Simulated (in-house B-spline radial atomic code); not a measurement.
**Pa⁵³⁺: excited configurations**

Wanted: excitation energies of Pa⁵³⁺ as differences of total energies (ΔSCF).

Program: in-house B-spline radial atomic code version 1. Level of theory: Dirac-Hartree-Fock, average of configuration, Fermi nucleus, basis-set limit. These are calculated values, not measurements, unless marked.

### Step 1. Starting point

- element: protactinium (Z = 91)
- charge: +53
- electrons: 38
- configuration: [Kr] 4d2
- Hamiltonian: Dirac-Coulomb
- nucleus: Fermi, rms radius 5.700 fm

The outer shells:

[Kr] 4d2
```
[Kr] core
4d [↑ ][↑ ][  ][  ][  ]
```

The boxes draw the filling by Hund's rule, which heavy ions in jj coupling don't follow; these runs average over all states of the configuration.

Settings of the run:

```ini
Z = 91
electrons = 38.0
configuration = [Kr] 4d2
hamiltonian = dirac
method = hf
spin_polarised = False
nucleus = fermi
rms_radius = 5.699522479557397
mass_number = 231
atomic_mass = 231.0358825
speed_of_light = 137.035999084
```

The reference is known from an earlier run: -25170.468067 hartree in all. Up to eight levels, counted from the top:

```
orbital  occupation  energy (eV)  <r> (bohr)
  3p3/2           4     -6940.40      0.1555
  3d3/2           4     -6396.91      0.1343
  3d5/2           6     -6219.54      0.1394
  4s1/2           2     -3799.49      0.2984
  4p1/2           2     -3633.09      0.2939
  4p3/2           4     -3348.76      0.3187
  4d3/2         0.8     -3120.44      0.3054
  4d5/2         1.2     -3062.74      0.3123
```

### Step 2. Run with [Ar] 3d9 4s2 4p6 4d2 7s1

The settings differ from step 1 so:

```diff
@@ -2,3 +2,3 @@
 electrons = 38.0
-configuration = [Kr] 4d2
+configuration = [Ar] 3d9 4s2 4p6 4d2 7s1
 hamiltonian = dirac
```

Results of the run (chosen fields of its result record, rounded):

```text
status: converged
iterations: 8
energy [hartree]: {"total": -24976.655516, "kinetic": 30838.6627967, "nuclear": -60129.2671638, "coulomb": 4644.78918949, "exact_exchange": -330.840338374}
breit [hartree]: {"gaunt": 38.7283, "retardation": -3.995543, "frequency_dependence": -0.9583145}
qed [hartree]: {"self_energy": 32.38546, "uehling": -7.944225, "wichmann_kroll": 0.4175586}
recoil [hartree]: 0.03611238
total_with_corrections [hartree]: -24917.9861658
orbitals [hartree, bohr; first row names the columns]:
  - ["name", "occ", "eps", "<r>"]
  - ["1s1/2", 2.0, -4278.451, 0.013879]
  - ["2s1/2", 2.0, -892.13346, 0.057398]
  - ["2p1/2", 2.0, -863.10678, 0.046605]
  - ["2p3/2", 4.0, -729.45497, 0.056601]
  - ["3s1/2", 2.0, -304.26016, 0.14703]
  - ["3p1/2", 2.0, -291.46834, 0.1381]
  - ["3p3/2", 4.0, -259.20451, 0.15485]
  - ["3d3/2", 3.6, -239.83934, 0.13354]
  - ["3d5/2", 5.4, -233.24035, 0.13851]
  - ["4s1/2", 2.0, -142.09186, 0.29619]
  - ["4p1/2", 2.0, -136.01761, 0.29142]
  - ["4p3/2", 4.0, -125.35992, 0.31599]
  - ["4d3/2", 0.8, -117.09361, 0.30216]
  - ["4d5/2", 1.2, -114.91808, 0.30897]
  - ["7s1/2", 1.0, -37.074473, 1.0947]
sum_r [bohr^k]: {"-1": 660.8931, "1": 7.026903, "2": 2.823838}
energy_minus_base [hartree]: 193.812551
energy_minus_base_with_corrections [hartree]: 193.584788
```

It took 0.54 s on 1 thread, shared host.

energy_minus_base is the energy less that of the reference run.

Radial density 4πr²n(r) and radial functions P(r) = rR(r):

```
r (bohr)      4πr²n   3d5/2    4d5/2    7s1/2
 0.00143      34.27  0.0002   0.0001   0.1424
 0.00216      55.72  0.0005   0.0003   0.1778
 0.00327      84.73  0.0017   0.0011   0.2111
 0.00496      116.5  0.0054   0.0037   0.2294
 0.00752      138.1  0.0171   0.0115   0.2100
  0.0114      136.9  0.0515   0.0345   0.1230
  0.0173      124.0  0.1474   0.0983  -0.0499
  0.0262      140.1  0.3860   0.2548  -0.2599
  0.0396      173.0  0.8906   0.5751  -0.3345
  0.0601      145.6  1.7319   1.0557  -0.0524
  0.0910      135.4  2.5891   1.3301   0.4137
   0.138      141.3  2.6605   0.6119   0.2200
   0.209      61.60  1.5848  -1.1714  -0.5684
   0.317      47.96  0.4225  -2.0549   0.1447
   0.480      8.733  0.0351  -0.9857   0.4487
   0.727     0.8433  0.0005  -0.1164  -0.8718
    1.10      1.395  0.0000  -0.0019   1.1811
    1.67     0.2059  0.0000   0.0000   0.4537
    2.53  4.727e-05  0.0000   0.0000   0.0069
    3.83  2.427e-09  0.0000   0.0000   0.0000
```

On the record's full grid the radial density has clear maxima near r = 0.0092, 0.040, 0.11, 1.1 bohr.

X-ray form factor of the spherical density:

```
sinθ/λ (1/Å)  f (electrons)
           0         38.000
         0.1         37.796
         0.2         37.228
         0.3         36.404
         0.4         35.445
         0.6         33.374
         0.8         31.073
           1         28.463
         1.4         23.295
         1.8         19.160
         2.5         14.358
           4          8.438
           6          5.107
```

### Step 3. [Ar] 3d10 4s2 4p5 4d2 7d1

The settings differ from step 2 so:

```diff
@@ -2,3 +2,3 @@
 electrons = 38.0
-configuration = [Ar] 3d9 4s2 4p6 4d2 7s1
+configuration = [Ar] 3d10 4s2 4p5 4d2 7d1
 hamiltonian = dirac
```

From the record:

```text
status: converged
iterations: 8
energy [hartree]: {"total": -25077.0583741, "kinetic": 30918.836112, "nuclear": -60387.3548395, "coulomb": 4728.04976546, "exact_exchange": -336.589411998}
breit [hartree]: {"gaunt": 38.83695, "retardation": -4.004337, "frequency_dependence": -0.9504735}
qed [hartree]: {"self_energy": 32.32847, "uehling": -7.933283, "wichmann_kroll": 0.4169649}
recoil [hartree]: 0.0360615
total_with_corrections [hartree]: -25018.3280136
orbitals [hartree, bohr; first row names the columns]:
  - ["name", "occ", "eps", "<r>"]
  - ["1s1/2", 2.0, -4275.3159, 0.013878]
  - ["2s1/2", 2.0, -888.77272, 0.057415]
  - ["2p1/2", 2.0, -859.74162, 0.046622]
  - ["2p3/2", 4.0, -726.11913, 0.056635]
  - ["3s1/2", 2.0, -302.18277, 0.14744]
  - ["3p1/2", 2.0, -289.31212, 0.13867]
  - ["3p3/2", 4.0, -257.27831, 0.15558]
  - ["3d3/2", 4.0, -237.40634, 0.13419]
  - ["3d5/2", 6.0, -230.87166, 0.13922]
  - ["4s1/2", 2.0, -141.13779, 0.2975]
  - ["4p1/2", 1.6667, -135.23232, 0.2927]
  - ["4p3/2", 3.3333, -124.70918, 0.31731]
  - ["4d3/2", 0.8, -116.30308, 0.30393]
  - ["4d5/2", 1.2, -114.16321, 0.31069]
  - ["7d3/2", 0.4, -33.294495, 1.1636]
  - ["7d5/2", 0.6, -32.977699, 1.1753]
sum_r [bohr^k]: {"-1": 663.7291, "1": 6.95609, "2": 2.953965}
energy_minus_base [hartree]: 93.4096928
energy_minus_base_with_corrections [hartree]: 93.2429398
```

It took 0.57 s on 1 thread, shared host.

### Step 4. [Kr] 4d1 7s1

The settings differ from step 3 so:

```diff
@@ -2,3 +2,3 @@
 electrons = 38.0
-configuration = [Ar] 3d10 4s2 4p5 4d2 7d1
+configuration = [Kr] 4d1 7s1
 hamiltonian = dirac
```

From the record:

```text
status: converged
iterations: 8
energy [hartree]: {"total": -25094.0995405, "kinetic": 30953.9453115, "nuclear": -60440.7307284, "coulomb": 4732.27120131, "exact_exchange": -339.585324924}
breit [hartree]: {"gaunt": 38.95015, "retardation": -4.017938, "frequency_dependence": -0.9580126}
qed [hartree]: {"self_energy": 32.37163, "uehling": -7.94083, "wichmann_kroll": 0.4173806}
recoil [hartree]: 0.03611949
total_with_corrections [hartree]: -25035.2410379
orbitals [hartree, bohr; first row names the columns]:
  - ["name", "occ", "eps", "<r>"]
  - ["1s1/2", 2.0, -4274.9511, 0.013879]
  - ["2s1/2", 2.0, -888.74916, 0.057418]
  - ["2p1/2", 2.0, -859.67697, 0.046623]
  - ["2p3/2", 4.0, -726.09336, 0.056634]
  - ["3s1/2", 2.0, -302.1967, 0.14742]
  - ["3p1/2", 2.0, -289.33976, 0.13852]
  - ["3p3/2", 4.0, -257.29558, 0.15537]
  - ["3d3/2", 4.0, -237.38953, 0.13419]
  - ["3d5/2", 6.0, -230.8527, 0.1392]
  - ["4s1/2", 2.0, -141.28341, 0.29743]
  - ["4p1/2", 2.0, -135.14377, 0.29282]
  - ["4p3/2", 4.0, -124.60722, 0.31751]
  - ["4d3/2", 0.4, -116.35973, 0.3039]
  - ["4d5/2", 0.6, -114.2169, 0.31071]
  - ["7s1/2", 1.0, -36.998965, 1.0968]
sum_r [bohr^k]: {"-1": 664.3157, "1": 6.883038, "2": 2.755993}
energy_minus_base [hartree]: 76.3685264
energy_minus_base_with_corrections [hartree]: 76.3299155
```

Wall time 0.48 s (1 thread, shared host).

### Step 5. [Ar] 3d10 4s2 4p5 4d2 5g1

The settings differ from step 4 so:

```diff
@@ -2,3 +2,3 @@
 electrons = 38.0
-configuration = [Kr] 4d1 7s1
+configuration = [Ar] 3d10 4s2 4p5 4d2 5g1
 hamiltonian = dirac
```

From the record:

```text
status: converged
iterations: 8
energy [hartree]: {"total": -25103.7794736, "kinetic": 30944.889834, "nuclear": -60480.2179913, "coulomb": 4768.29901808, "exact_exchange": -336.750334418}
breit [hartree]: {"gaunt": 38.82065, "retardation": -4.0013, "frequency_dependence": -0.9503191}
qed [hartree]: {"self_energy": 32.32763, "uehling": -7.933233, "wichmann_kroll": 0.4169622}
recoil [hartree]: 0.03616246
total_with_corrections [hartree]: -25045.0629268
orbitals [hartree, bohr; first row names the columns]:
  - ["name", "occ", "eps", "<r>"]
  - ["1s1/2", 2.0, -4274.2937, 0.013878]
  - ["2s1/2", 2.0, -887.72285, 0.057414]
  - ["2p1/2", 2.0, -858.69955, 0.04662]
  - ["2p3/2", 4.0, -725.06896, 0.056632]
  - ["3s1/2", 2.0, -301.06471, 0.14743]
  - ["3p1/2", 2.0, -288.1999, 0.13865]
  - ["3p3/2", 4.0, -256.15774, 0.15556]
  - ["3d3/2", 4.0, -236.29792, 0.13418]
  - ["3d5/2", 6.0, -229.76027, 0.1392]
  - ["4s1/2", 2.0, -140.05448, 0.29774]
  - ["4p1/2", 1.6667, -134.14941, 0.29296]
  - ["4p3/2", 3.3333, -123.65154, 0.31769]
  - ["4d3/2", 0.8, -115.2388, 0.30441]
  - ["4d5/2", 1.2, -113.10551, 0.31122]
  - ["5g7/2", 0.44444, -59.888572, 0.48354]
  - ["5g9/2", 0.55556, -59.780407, 0.4852]
sum_r [bohr^k]: {"-1": 664.7495, "1": 6.272859, "2": 1.674927}
energy_minus_base [hartree]: 66.6885932
energy_minus_base_with_corrections [hartree]: 66.5080266
```

It took 0.64 s on 1 thread, shared host.

### Step 6. [Kr] 4d1 7f1

The settings differ from step 5 so:

```diff
@@ -2,3 +2,3 @@
 electrons = 38.0
-configuration = [Ar] 3d10 4s2 4p5 4d2 5g1
+configuration = [Kr] 4d1 7f1
 hamiltonian = dirac
```

From the record:

```text
status: converged
iterations: 8
energy [hartree]: {"total": -25088.6198772, "kinetic": 30943.3401336, "nuclear": -60423.2464726, "coulomb": 4730.82451709, "exact_exchange": -339.538055206}
breit [hartree]: {"gaunt": 38.93162, "retardation": -4.016009, "frequency_dependence": -0.958305}
qed [hartree]: {"self_energy": 32.35019, "uehling": -7.935582, "wichmann_kroll": 0.41712}
recoil [hartree]: 0.03610216
total_with_corrections [hartree]: -25029.7947365
orbitals [hartree, bohr; first row names the columns]:
  - ["name", "occ", "eps", "<r>"]
  - ["1s1/2", 2.0, -4275.0589, 0.013879]
  - ["2s1/2", 2.0, -888.79448, 0.057418]
  - ["2p1/2", 2.0, -859.74002, 0.046621]
  - ["2p3/2", 4.0, -726.14641, 0.056632]
  - ["3s1/2", 2.0, -302.21363, 0.14742]
  - ["3p1/2", 2.0, -289.36567, 0.13852]
  - ["3p3/2", 4.0, -257.32128, 0.15537]
  - ["3d3/2", 4.0, -237.41759, 0.13419]
  - ["3d5/2", 6.0, -230.88007, 0.1392]
  - ["4s1/2", 2.0, -141.30794, 0.29749]
  - ["4p1/2", 2.0, -135.17645, 0.29284]
  - ["4p3/2", 4.0, -124.64202, 0.31753]
  - ["4d3/2", 0.4, -116.39565, 0.30393]
  - ["4d5/2", 0.6, -114.25312, 0.31073]
  - ["7f5/2", 0.42857, -31.580029, 1.1708]
  - ["7f7/2", 0.57143, -31.473951, 1.1753]
sum_r [bohr^k]: {"-1": 664.1235, "1": 6.959851, "2": 2.971872}
energy_minus_base [hartree]: 81.8481897
energy_minus_base_with_corrections [hartree]: 81.7762169
```

Run time: 0.65 s. Hardware: 1 thread, shared host.

### Step 7. Energies above the reference

| net move | configuration | energy above the reference (eV) | with Breit, QED, recoil (eV) | largest <r> (bohr) |
| --- | --- | --- | --- | --- |
| 4p → 5g | [Ar] 3d10 4s2 4p5 4d2 5g1 | 1814.69 | 1809.78 | 0.485 |
| 4d → 7s | [Kr] 4d1 7s1 | 2078.09 | 2077.04 | 1.10 |
| 4d → 7f | [Kr] 4d1 7f1 | 2227.20 | 2225.24 | 1.18 |
| 4p → 7d | [Ar] 3d10 4s2 4p5 4d2 7d1 | 2541.81 | 2537.27 | 1.18 |
| 3d → 7s | [Ar] 3d9 4s2 4p6 4d2 7s1 | 5273.91 | 5267.71 | 1.09 |

Quantum defects of the promoted electron, δ = n − ζ/√(−2ε) with ζ = 54 and ε its orbital energy in hartree:

| promotion | δ |
| --- | --- |
| 4p → 5g | 0.063 |
| 4d → 7s | 0.723 |
| 4d → 7f | 0.199 |
| 4p → 7d | 0.364 |
| 3d → 7s | 0.729 |

The energies run from 1814.69 eV (4p → 5g) to 5273.91 eV (3d → 7s). 1 of them lies more than 2 % above the ionisation threshold that Koopmans' theorem gives (3062.74 eV), where such states can decay by emitting an electron. Two partly filled shells share a symmetry and can mix in the average, which may lower the energy, for: 4p → 7d; 3d → 7s. These are averages over configurations, without correlation, not spectroscopic levels.
